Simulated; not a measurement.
# CrRh: how the settings move a single-point run

How sensitive is a single-point run of CrRh to its settings? A reference run comes first, then one run with altered input.

Program: an electronic-structure code. Level of theory: reference: DFT, PBEsol, PAW with the program's default frozen-core files, scalar-relativistic. These are calculated values, not measurements.

### 1 The starting structure

The structure is hexagonal, space group P-6m2 (No. 187). Conventional cell: a = 2.673 Å, b = 2.673 Å, c = 4.219 Å, α = 90.00°, β = 90.00°, γ = 120.00°. Around Cr (site symmetry -6m2) lie 6 Rh at 2.61 Å and 6 Cr at 2.67 Å. Rh (site symmetry -6m2) is surrounded by 6 Cr at 2.61 Å and 6 Rh at 2.67 Å.

Coordinates:

```
Cr Rh
1.0
     2.67296    0.00000    0.00000
    -1.33648    2.31485    0.00000
     0.00000    0.00000    4.21939
Cr Rh
1 1
Cartesian
  1.3365 0.7716 2.1097
  0.0000 1.5432 0.0000
```

### 2 Baseline

input.yaml

```yaml
crystal:
  lattice:
    - [2.6729575399, 0.0, 0.0]
    - [-1.33647877, 2.3148491328, 0.0]
    - [0.0, 0.0, 4.219386]
  atoms:
    - { symbol: Cr, position: [0.6666666667, 0.3333333333, 0.5], spin: 3.0, spin_axis: [1.0, 0.0, 0.0] }
    - { symbol: Rh, position: [0.3333333333, 0.6666666667, 0.0], spin: 1.0, spin_axis: [1.0, 0.0, 0.0] }
magnetization:
  noncollinear: true
  spin_spiral: { q: [0.3333333333, 0.0, 0.0] }
kpoints:
  mp_grid: { grid: [12, 12, 6] }
scf:
  occupations: { method: fermi_dirac, width: 0.05 }
  lower_state_search: "off"
hamiltonian:
  xc: pbesol
  pseudopotentials: { kind: paw }
output:
  eigenvalues: false
```

On the command line:

```bash
$ dft run input.yaml --threads 2 --pin off --max-ram 5120MiB --backend cpu --events-out ev --progress --plain --runs-dir out
```

The main lines of its log:

```text
[...]
Basis set: ecut = 420 eV, 537 PW (Γ)
[...]
k-points: 172 of 864
[...]
SCF iter   1: F=—  HF=-9689.624401 eV  |F-HF|=—  |Δ(HF+E_count)|=         —  Δρ=2.36e-1  dr2=1.02e1  dr2_m=3.48e0  ethr=3.10e-3  |M|=1.58e0 ∫|m|=1.75e0 μB  |m|>n=0.0e0 m-floor=0.0e0 τ_xc=1.4e-2 mc-row=0.0e0  β_m=0.30  ⟨swp⟩=5.3  Hψ=26382  notcnv=0  defer=3
preconditioner: auto → none  [metal: Δε(μ)=0.001 eV  Ē_g=6.131 eV  σ=0.050 eV  W_gap=0.00  n_scr=8 (ndim 8)  ℏωp=28.1 eV  f_vac=0.000  D(μ)=2.02/eV (n_scr^D=22)]
SCF iter   2: F=—  HF=-9689.831477 eV  |F-HF|=—  |Δ(HF+E_count)|=   2.07e-1  Δρ=2.94e-1  dr2=3.96e1  dr2_m=5.75e-1  ethr=3.10e-3  |M|=1.95e0 ∫|m|=2.19e0 μB  |m|>n=0.0e0 m-floor=0.0e0 τ_xc=1.3e-2 mc-row=0.0e0  β_m=0.30  ⟨swp⟩=3.1  Hψ=16082  notcnv=0  defer=287
[...]
SCF iter  24: F=-9687.952048 eV  HF=-9687.952048 eV  |F-HF|=5.82e-11  |Δ(HF+E_count)|=  2.98e-10  Δρ=7.56e-7  dr2=1.02e-10  dr2_m=6.35e-11  ethr=1.56e-11  |M|=3.35e-5 ∫|m|=4.20e-5 μB  |m|>n=0.0e0 m-floor=0.0e0 τ_xc=1.7e-11 mc-row=0.0e0  β_m=0.85  ⟨swp⟩=1.0  Hψ
SCF iter  25: F=-9687.952048 eV  HF=-9687.952048 eV  |F-HF|=5.28e-11  |Δ(HF+E_count)|=  6.37e-11  Δρ=4.94e-7  dr2=6.90e-11  dr2_m=1.88e-11  ethr=1.00e-12  |M|=2.59e-5 ∫|m|=3.12e-5 μB  |m|>n=0.0e0 m-floor=0.0e0 τ_xc=7.6e-12 mc-row=0.0e0  ⟨swp⟩=1.0  Hψ=16774  no
[...]
SCF converged after 25 iterations
Magnetization: |M| = 0.0000 μB,  M = (-0.0000, -0.0000, +0.0000) μB
[...]
Free energy (F): -9687.952048 eV
[...]
E sigma→0 (E₀):  -9687.943581 eV
[...]
Fermi energy:    20.161551 eV
[...]
```

Wall time 36 s (2 threads of Intel Xeon Platinum 8488C (Sapphire Rapids), shared host); peak memory 0.64 GiB.

### 3 Changed: starting moments, lock_directions true

input.yaml

```yaml
crystal:
  lattice:
    - [2.6729575399, 0.0, 0.0]
    - [-1.33647877, 2.3148491328, 0.0]
    - [0.0, 0.0, 4.219386]
  atoms:
    - { symbol: Cr, position: [0.6666666667, 0.3333333333, 0.5], spin: 3.0, spin_axis: [0.25881905, 0.0, 0.96592583] }
    - { symbol: Rh, position: [0.3333333333, 0.6666666667, 0.0], spin: 1.0, spin_axis: [0.25881905, 0.0, 0.96592583] }
magnetization:
  noncollinear: true
  spin_spiral: { q: [0.3333333333, 0.0, 0.0] }
  spin_locking: { lock_directions: true }
kpoints:
  mp_grid: { grid: [12, 12, 6] }
scf:
  occupations: { method: fermi_dirac, width: 0.05 }
  lower_state_search: "off"
hamiltonian:
  xc: pbesol
  pseudopotentials: { kind: paw }
output:
  eigenvalues: false
```

On the command line:

```bash
$ dft run input.yaml --threads 2 --pin off --max-ram 5120MiB --backend cpu --events-out ev --progress --plain --runs-dir out
```

Output:

```text
Warning: magnetization.spin_spiral: disabling space-group detection — beside a Hubbard shell, its report or a lock it is not worked out which of the operations that keep the spiral keep those too, and one that does not would average them into another order's, and files of the run's orbitals state none, so no spatial operation reduces the k-mesh or symmetrises the density; of a planar spiral with no Hubbard correction or report and no files of its own orbitals, on a mesh that holds points beside their negatives, k and −k, whose spinors are each other's conjugates with the components exchanged, are solved as one point, and the moment along z is held at nought; crystal.symmetry.detect: false solves the whole mesh
settings of this run that can trade accuracy for cost: output.eigenvalues: false. Do not mix this run's numbers with those of runs without the same settings; the input reference describes each key
Engine: dft
Pseudopotentials: kind: paw
Pseudopotential: Cr, paw, valence charge 14, recommended cutoff 420 eV (normal)
Pseudopotential: Rh, paw, valence charge 17, recommended cutoff 420 eV (normal)
Functional definition: PBEsol
  exchange = pbesol_x
  correlation = pbesol_c
Crystal: 2 atoms, lattice volume = 26.107 Å³
Basis set: ecut = 420 eV, 537 PW (Γ)
Bands: 40, of which v1, the nominal top of the filled ones, is band 31 counted from 1 (30 counted from 0)
Symmetry: 1 space group operations
k-points: 864
Spin spiral: q = (0.3333333333, 0, 0) of the reciprocal vectors; moments are told in the frame that turns with it, a site's in that at the site
Non-local potential: Cr, projectors of the file, l = 0: 3, l = 1: 2, l = 2: 3, l = 3: 1
Non-local potential: Rh, projectors of the file, l = 0: 3, l = 1: 2, l = 2: 2, l = 3: 1
PAW form: soft (Blöchl's): semilocal exchange-correlation on the pseudo side does not see the compensation charge
PAW frozen core: Cr, regenerated for the run's functional, and the local potential with it (the file was generated under x = pbe(κ = 0.804, μ = 0.2195149727645171), c = pbe(β = 0.06672455060314922))
PAW frozen core: Rh, regenerated for the run's functional, and the local potential with it (the file was generated under x = pbe(κ = 0.804, μ = 0.2195149727645171), c = pbe(β = 0.06672455060314922))
PAW one-centre angular grid: Cr, 590 points (default); XC on 64 Gauss nodes
PAW one-centre angular grid: Rh, 590 points (default); XC on 64 Gauss nodes
Initial density: superposition of atomic densities (chi_scale 0.1, normalization cell)
Starting moments: Σ|m| = 4 μB on 2 of 2 sites
Initial wavefunctions: pseudopotential atomic-orbital guess
Functional: x = pbesol(κ = 0.804, μ = 0.12345679012345678), c = pbesol(β = 0.046)
SCF iter   1: F=-9680.418054 eV  HF=-9689.427482 eV  |F-HF|=9.01e0  |Δ(HF+E_count)|=         —  Δρ=2.49e-1  dr2=1.12e1  dr2_m=3.88e0  ethr=3.10e-3  |M|=1.65e0 ∫|m|=1.68e0 μB  |m|>n=0.0e0 m-floor=0.0e0 τ_xc=7.3e-3 mc-row=0.0e0  β_m=0.30  ⟨swp⟩=5.4  Hψ=132363  notcnv=0
preconditioner: auto → none  [metal: Δε(μ)=0.004 eV  Ē_g=6.120 eV  σ=0.050 eV  W_gap=0.02  n_scr=8 (ndim 8)  ℏωp=28.1 eV  f_vac=0.000  D(μ)=2.72/eV (n_scr^D=34)]
SCF iter   2: F=-9620.717283 eV  HF=-9691.233873 eV  |F-HF|=7.05e1  |Δ(HF+E_count)|=    1.81e0  Δρ=3.97e-1  dr2=7.31e1  dr2_m=9.58e-1  ethr=3.10e-3  |M|=1.68e0 ∫|m|=1.79e0 μB  |m|>n=0.0e0 m-floor=0.0e0 τ_xc=4.0e-3 mc-row=0.0e0  β_m=0.15  ⟨swp⟩=3.3  Hψ=85110  notcnv=0  defer=1052  recentre
SCF iter   3: F=-9671.187731 eV  HF=-9689.329420 eV  |F-HF|=1.81e1  |Δ(HF+E_count)|=    1.90e0  Δρ=2.24e-1  dr2=1.98e1  dr2_m=2.54e0  ethr=3.10e-3  |M|=1.67e0 ∫|m|=1.69e0 μB  |m|>n=0.0e0 m-floor=0.0e0 τ_xc=7.2e-3 mc-row=0.0e0  β_m=0.07  ⟨swp⟩=3.5  Hψ=79688  notcnv=0  defer=1018
SCF iter   4: F=-9686.237462 eV  HF=-9687.765300 eV  |F-HF|=1.53e0  |Δ(HF+E_count)|=    1.56e0  Δρ=1.45e-1  dr2=2.09e0  dr2_m=1.31e0  ethr=3.10e-3  |M|=1.74e0 ∫|m|=1.77e0 μB  |m|>n=0.0e0 m-floor=0.0e0 τ_xc=6.7e-3 mc-row=0.0e0  β_m=0.10  ⟨swp⟩=3.0  Hψ=59412  notcnv=0  defer=1077
SCF iter   5: F=-9686.401688 eV  HF=-9687.715127 eV  |F-HF|=1.31e0  |Δ(HF+E_count)|=   5.02e-2  Δρ=9.05e-2  dr2=1.46e0  dr2_m=5.29e-1  ethr=3.10e-3  |M|=1.55e0 ∫|m|=1.66e0 μB  |m|>n=0.0e0 m-floor=0.0e0 τ_xc=5.4e-3 mc-row=0.0e0  β_m=0.10  ⟨swp⟩=2.7  Hψ=64291  notcnv=0  defer=895
SCF iter   6: F=-9684.448931 eV  HF=-9687.976707 eV  |F-HF|=3.53e0  |Δ(HF+E_count)|=   2.62e-1  Δρ=9.44e-2  dr2=3.66e0  dr2_m=1.80e-1  ethr=3.10e-3  |M|=1.25e0 ∫|m|=1.46e0 μB  |m|>n=0.0e0 m-floor=0.0e0 τ_xc=4.3e-3 mc-row=0.0e0  β_m=0.19  ⟨swp⟩=2.1  Hψ=43692  notcnv=0  defer=863
SCF iter   7: F=-9687.973636 eV  HF=-9688.036379 eV  |F-HF|=6.27e-2  |Δ(HF+E_count)|=   5.97e-2  Δρ=6.35e-2  dr2=1.89e-1  dr2_m=2.57e-1  ethr=3.10e-3  |M|=1.03e0 ∫|m|=1.06e0 μB  |m|>n=0.0e0 m-floor=0.0e0 τ_xc=3.1e-3 mc-row=0.0e0  β_m=0.33  ⟨swp⟩=2.1  Hψ=47543  notcnv=0  defer=841
SCF iter   8: F=-9687.276174 eV  HF=-9687.931099 eV  |F-HF|=6.55e-1  |Δ(HF+E_count)|=   1.05e-1  Δρ=4.30e-2  dr2=7.37e-1  dr2_m=9.36e-2  ethr=6.11e-4  |M|=8.77e-1 ∫|m|=9.33e-1 μB  |m|>n=0.0e0 m-floor=0.0e0 τ_xc=2.6e-3 mc-row=0.0e0  β_m=0.66  ⟨swp⟩=2.1  Hψ=46273  notcnv=0  defer=876
SCF iter   9: F=-9684.693454 eV  HF=-9688.120746 eV  |F-HF|=3.43e0  |Δ(HF+E_count)|=   1.90e-1  Δρ=8.97e-2  dr2=3.55e0  dr2_m=4.60e-2  ethr=6.11e-4  |M|=4.61e-1 ∫|m|=6.56e-1 μB  |m|>n=0.0e0 m-floor=0.0e0 τ_xc=1.2e-3 mc-row=0.0e0  β_m=0.28  ⟨swp⟩=2.2  Hψ=49689  notcnv=0  defer=837  recentre
SCF iter  10: F=-9687.207975 eV  HF=-9687.970777 eV  |F-HF|=7.63e-1  |Δ(HF+E_count)|=   1.50e-1  Δρ=4.27e-2  dr2=8.01e-1  dr2_m=4.63e-2  ethr=6.11e-4  |M|=4.16e-1 ∫|m|=5.58e-1 μB  |m|>n=0.0e0 m-floor=0.0e0 τ_xc=9.1e-4 mc-row=0.0e0  β_m=0.45  ⟨swp⟩=2.2  Hψ=46487  notcnv=0  defer=734
[... 16 lines left out ...]
SCF iter  26: F=-9687.952047 eV  HF=-9687.952047 eV  |F-HF|=1.86e-8  |Δ(HF+E_count)|=   7.51e-8  Δρ=3.38e-5  dr2=8.87e-11  dr2_m=7.57e-8  ethr=1.00e-12  |M|=6.99e-4 ∫|m|=7.79e-4 μB  |m|>n=0.0e0 m-floor=0.0e0 τ_xc=1.4e-9 mc-row=0.0e0  β_m=0.71  ⟨swp⟩=3.3  Hψ=78979  notcnv=0
iter 27 did not close the SCF: its close was put off for a magnetic moment that had not settled (scf_convergence_deferred on its scf_iter line)
SCF iter  27: F=-9687.952048 eV  HF=-9687.952048 eV  |F-HF|=7.29e-9  |Δ(HF+E_count)|=   3.68e-8  Δρ=2.12e-5  dr2=6.63e-11  dr2_m=2.99e-8  ethr=1.00e-12  |M|=4.39e-4 ∫|m|=4.91e-4 μB  |m|>n=0.0e0 m-floor=0.0e0 τ_xc=5.6e-10 mc-row=0.0e0  β_m=0.85  ⟨swp⟩=1.0  Hψ=106533  notcnv=0
iter 28 did not close the SCF: its close was put off for a magnetic moment that had not settled (scf_convergence_deferred on its scf_iter line)
SCF iter  28: F=-9687.952048 eV  HF=-9687.952048 eV  |F-HF|=2.81e-9  |Δ(HF+E_count)|=   1.62e-8  Δρ=1.25e-5  dr2=5.64e-9  dr2_m=1.07e-8  ethr=1.00e-12  |M|=2.61e-4 ∫|m|=2.91e-4 μB  |m|>n=0.0e0 m-floor=0.0e0 τ_xc=1.9e-10 mc-row=0.0e0  β_m=0.51  ⟨swp⟩=1.0  Hψ=100302  notcnv=0
iter 29 did not close the SCF: its close was put off for a magnetic moment that had not settled (scf_convergence_deferred on its scf_iter line)
SCF iter  29: F=-9687.952048 eV  HF=-9687.952048 eV  |F-HF|=2.68e-9  |Δ(HF+E_count)|=  8.84e-10  Δρ=1.30e-5  dr2=5.94e-11  dr2_m=1.11e-8  ethr=1.00e-12  |M|=2.68e-4 ∫|m|=2.98e-4 μB  |m|>n=0.0e0 m-floor=0.0e0 τ_xc=2.0e-10 mc-row=0.0e0  β_m=0.75  ⟨swp⟩=1.0  Hψ=84923  notcnv=0
iter 30 did not close the SCF: its close was put off for a magnetic moment that had not settled (scf_convergence_deferred on its scf_iter line)
SCF iter  30: F=-9687.952048 eV  HF=-9687.952048 eV  |F-HF|=5.58e-10  |Δ(HF+E_count)|=   7.11e-9  Δρ=5.85e-6  dr2=3.39e-12  dr2_m=2.30e-9  ethr=1.00e-12  |M|=1.21e-4 ∫|m|=1.35e-4 μB  |m|>n=0.0e0 m-floor=0.0e0 τ_xc=4.0e-11 mc-row=0.0e0  β_m=0.88  ⟨swp⟩=1.0  Hψ=92195  notcnv=0
SCF iter  31: F=-9687.952048 eV  HF=-9687.952048 eV  |F-HF|=3.64e-12  |Δ(HF+E_count)|=   1.84e-9  Δρ=2.15e-7  dr2=3.10e-12  dr2_m=3.41e-12  ethr=1.00e-12  |M|=1.22e-6 ∫|m|=1.74e-6 μB  |m|>n=0.0e0 m-floor=0.0e0 τ_xc=4.7e-14 mc-row=0.0e0  ⟨swp⟩=1.0  Hψ=91482  notcnv=0
WARN: the starting moments were not kept: the SCF closed with an absolute magnetisation of 1.7e-6 μB, where they sum to 4 μB in size (2 sites). That is at most 0.1 of that sum. Measured as dr2_m measures the in/out step, that magnetisation stands 1.3e-12 eV from none, at or under the dr2_threshold of 1.0e-7 eV: it is no larger than a step whose dr2_m would equal this threshold. The system may hold no moment; this SCF shows only that its start led to no more than that. To try another start: raise the starting moments (crystal.atoms[].spin, magnetization.per_species, magnetization.initial_magnetization, or on a non-collinear deck that types none of these the spinor_matrix: blocks that start its atoms; where the total moment is fixed, keep their sum and leave initial_magnetization as it is; typed ones take the place of any that the run laid by itself, positive ones on a crystal's lanthanoids without a Hubbard term where scf.initial_density.shell_occupations: [] is typed) or, if the notice of its spin-set hold's release reads "site moments contracting" or "site moments show no strong build", lengthen the hold (scf.mixing.spin_hold: { on: { confirm: 4 } }). Each may lead to a state that holds a moment.
SCF 1 converged in 31 iterations: F = -9687.952048 eV  dr2 = 3.10e-12
SCF converged after 31 iterations
Stability not checked: this state was not tested for a lower state beside it, because a magnetisation constraint still acts at the end of the SCF (magnetization_constraint; see scf.lower_state_search)
Magnetization: |M| = 0.0000 μB,  M = (-0.0000, -0.0000, +0.0000) μB
Absolute magnetization: 0.0000 μB (∫|m|, with the PAW one-centre terms)
  site 0: m = (+0.0000, -0.0000, +0.0000) μB, |m| = 0.0000 μB  (R = 1.08 Å)
  site 1: m = (-0.0000, -0.0000, +0.0000) μB, |m| = 0.0000 μB  (R = 1.08 Å)
--- Magnetisation constraints (ε_frz = 1.0e-4 eV) ---
  site  kind           target                            achieved (μB)             |Δ|max (μB)  g (eV/μB)                    λ_eff  esc  ok   flags
  0     per_site_axis  ê (+0.259, +0.000, +0.966) ≥0.00  (+0.000, -0.000, +0.000)  1.76e-7      (+8.9e-8, -3.5e-7, -2.4e-8)  1.000  0    yes
  1     per_site_axis  ê (+0.259, +0.000, +0.966) ≥0.00  (-0.000, -0.000, +0.000)  3.41e-7      (-6.8e-7, -4.1e-9, +7.3e-8)  1.000  0    yes  wrong-sign
Free energy (F): -9687.952048 eV
Harris-Foulkes:  -9687.952048 eV  (|F-HF|=3.64e-12)
Internal energy: -9687.935115 eV  (E = F + TS)
E sigma→0 (E₀):  -9687.943581 eV
Entropy (-TS):   -0.016933 eV (-8.466 meV/atom)
Fermi energy:    20.161550 eV
--- Per-component energies (eV) ---
  E_band       = -255.305746
  E_kinetic    = 915.035745
  E_local      = -2819.658948  (includes V_loc(G=0)·N_el)
  E_nonlocal   = 435.013024
  E_hartree    = 1089.438117
  E_xc         = -359.296896
  E_vxc        = -455.639836  (∫ρ·V_xc dr)
  E_paw        = -4689.974232  (= ΣΔE_a)
  E_vpaw       = -508.933174  (= ΣTr[D̂ρ^β])
  E_aug_tail   = 0.001099  (compensation charges beyond the density's cutoff)
  E_constr_dc  = 0.000000  (∫m·b dr)
  E_ewald      = -4258.929223
  E_core_change = 0.436199  (= ΣΔE_core)
  E_smearing   = -0.016933  (= −TS)
  E_closure    = 0.000000  (closes the sum)
  E_penalty    = 0.000000  (constraint; not in F)
  Σ components = -9687.952048   (vs F -9687.952048, Δ=0.00e0)
settings of this run that can trade accuracy for cost: output.eigenvalues: false. Do not mix this run's numbers with those of runs without the same settings; the input reference describes each key
```

It took 3.5 min on 2 threads of Intel Xeon Platinum 8488C (Sapphire Rapids), shared host; peak memory 1.7 GiB.

With the changed spin start the energy stays within 0.5 meV/atom: no moment survives, so both runs end on the same non-magnetic state.

### 4 Comparison

```
                                      run     ending  energy change  gap (eV)  cycles     time
                                reference  converged              0      0.00      25     36 s
1: starting moments, lock_directions true  converged   0.0 meV/atom      0.00      31  3.5 min
```

Residual by cycle in the longest SCF loop of each run; runs are numbered as in the table. The quantity is the density residual dr2, in eV.

```
cycle  reference    run 1
    1       10.2     11.2
    4       1.03     2.09
    6     0.0305     3.66
    9     2.7e-4     3.55
   12     9.1e-4  0.00305
   15    0.00261   2.1e-5
   17     5.3e-4   1.4e-5
   20     4.9e-6   1.1e-7
   23     5.0e-9   1.5e-9
   26          -  8.9e-11
   28          -   5.6e-9
   31          -  3.1e-12
```

What this shows: With the changed spin start the energy stays within 0.5 meV/atom: no moment survives, so both runs end on the same non-magnetic state.
